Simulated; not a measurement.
# H in 1s1: an all-electron calculation

What are the levels of neutral hydrogen, how large are its shells, and how does its energy divide?

Method: scalar-relativistic Kohn-Sham, LDA (Slater exchange, Perdew-Wang correlation), spin-polarised, spherical densities, finite nucleus; open shells are filled with parallel spins first. Code: a radial shooting solver on a logarithmic mesh, Libxc functionals.

## (1) The atom as given

```
element            : hydrogen (Z = 1)
charge             : 0
electrons          : 1
configuration      : 1s1
nuclear rms radius : 0.8783 fm
```

The outer shells:

H
```
1s [↑ ]
```

In the logs a row gives level, spin channel, occupation and eigenvalue; Etot, Ekin, Encl (electron-nucleus), Eh (Hartree) and Exc are energies, all in hartree; err is the last residual, it the number of iterations.

## (2) Self-consistent calculation

Input:

```text
Z 1
configuration 1s1 2s0 2p0
relativity scalar-relativistic
functional lda,pw
spin polarised
nucleus finite rms 0.8783 fm
c 137.035999084
```

Launch:

```bash
$ python run_ks.py task.json out
```

The same process makes all the runs of this session.

The log of the run:

```text
1s      1   1.0000          -0.26901853
2s      1   0.0000           0.00099230
2p      1   0.0000           0.00434591
Etot -0.4787169375275166
Ekin 0.4666929772851702
Encl -0.9656775736573369
Eh 0.2983957655391314
Exc -0.2781281066944813
err 5.487700826792869e-12
it 13
```

Residual by iteration: 2.4e-01, 1.7e-01, 1.8e-03, 1.4e-03, 1.6e-04, 4.7e-06, 3.8e-07, 2.3e-08, 1.2e-08, 6.4e-09, 3.5e-09, 5.5e-12, 5.5e-12.

## (3) Radial structure

From the orbitals of this run (lengths in bohr):

```
level  occupation  energy (eV)    <r>  outermost maximum (interpolated)  90 % within  nodes
1s up           1       -7.320  1.581                              1.02         2.84      0
```

Radial density 4πr²ρ:

```
r (bohr)  4πr²ρ (e/bohr)
  0.0503        0.008705
  0.0635         0.01348
  0.0794         0.02044
   0.100         0.03118
   0.126         0.04704
   0.159         0.06999
   0.199          0.1011
   0.251          0.1447
   0.317          0.2015
   0.397          0.2685
   0.500          0.3466
   0.631          0.4241
   0.795          0.4854
   0.995          0.5117
    1.25          0.4892
    1.58          0.4129
    1.98          0.3030
    2.50          0.1824
    3.15         0.08673
    3.97         0.03077
    4.97        0.008049
    6.27        0.001305
```

Electron localisation function: r (bohr), ELF and a bar.

```
   0.0503  1.00 ##############################
   0.0635  1.00 ##############################
   0.0794  1.00 ##############################
    0.100  1.00 ##############################
    0.126  1.00 ##############################
    0.159  1.00 ##############################
    0.199  1.00 ##############################
    0.251  1.00 ##############################
    0.317  1.00 ##############################
    0.397  1.00 ##############################
    0.500  1.00 ##############################
    0.631  1.00 ##############################
    0.795  1.00 ##############################
    0.995  1.00 ##############################
     1.25  1.00 ##############################
     1.58  1.00 ##############################
     1.98  1.00 ##############################
     2.50  1.00 ##############################
     3.15  1.00 ##############################
     3.97  1.00 ##############################
     4.97  1.00 ##############################
     6.27  1.00 ##############################
```

Slater integrals of the outer shells (eV):

```
integral  shells   value
      F0  1s, 1s  16.240
```

X-ray form factor f at sin θ/λ (1/Å): 0.05: 0.94, 0.15: 0.61, 0.25: 0.33, 0.4: 0.12, 0.6: 0.04, 1: 0.01, 1.5: 0.00.

## (4) What came out

| quantity | value |
| --- | --- |
| total energy | -0.47872 hartree |
| exchange-correlation share of it | 58.10 % |
| −T/E | 0.9749 |
| highest occupied level | 1s up, -7.320 eV |
| most extended occupied level | 1s up, <r> = 1.58 bohr |
| radius at density 0.001 e/bohr³ | 2.95 bohr |
| maxima of the radial density | 1 |
| ionisation energy, NIST | 13.598 (theory) eV |

The radial density shows 1 maxima for 1 occupied principal shells. The top level binds by 7.320 eV, 54 % of the NIST ionisation energy of 13.598 eV; the potential of a semilocal functional falls off too fast, so its top eigenvalue is too shallow. 

The run behind this took 0.04 s of wall time on one thread (processor not recorded).
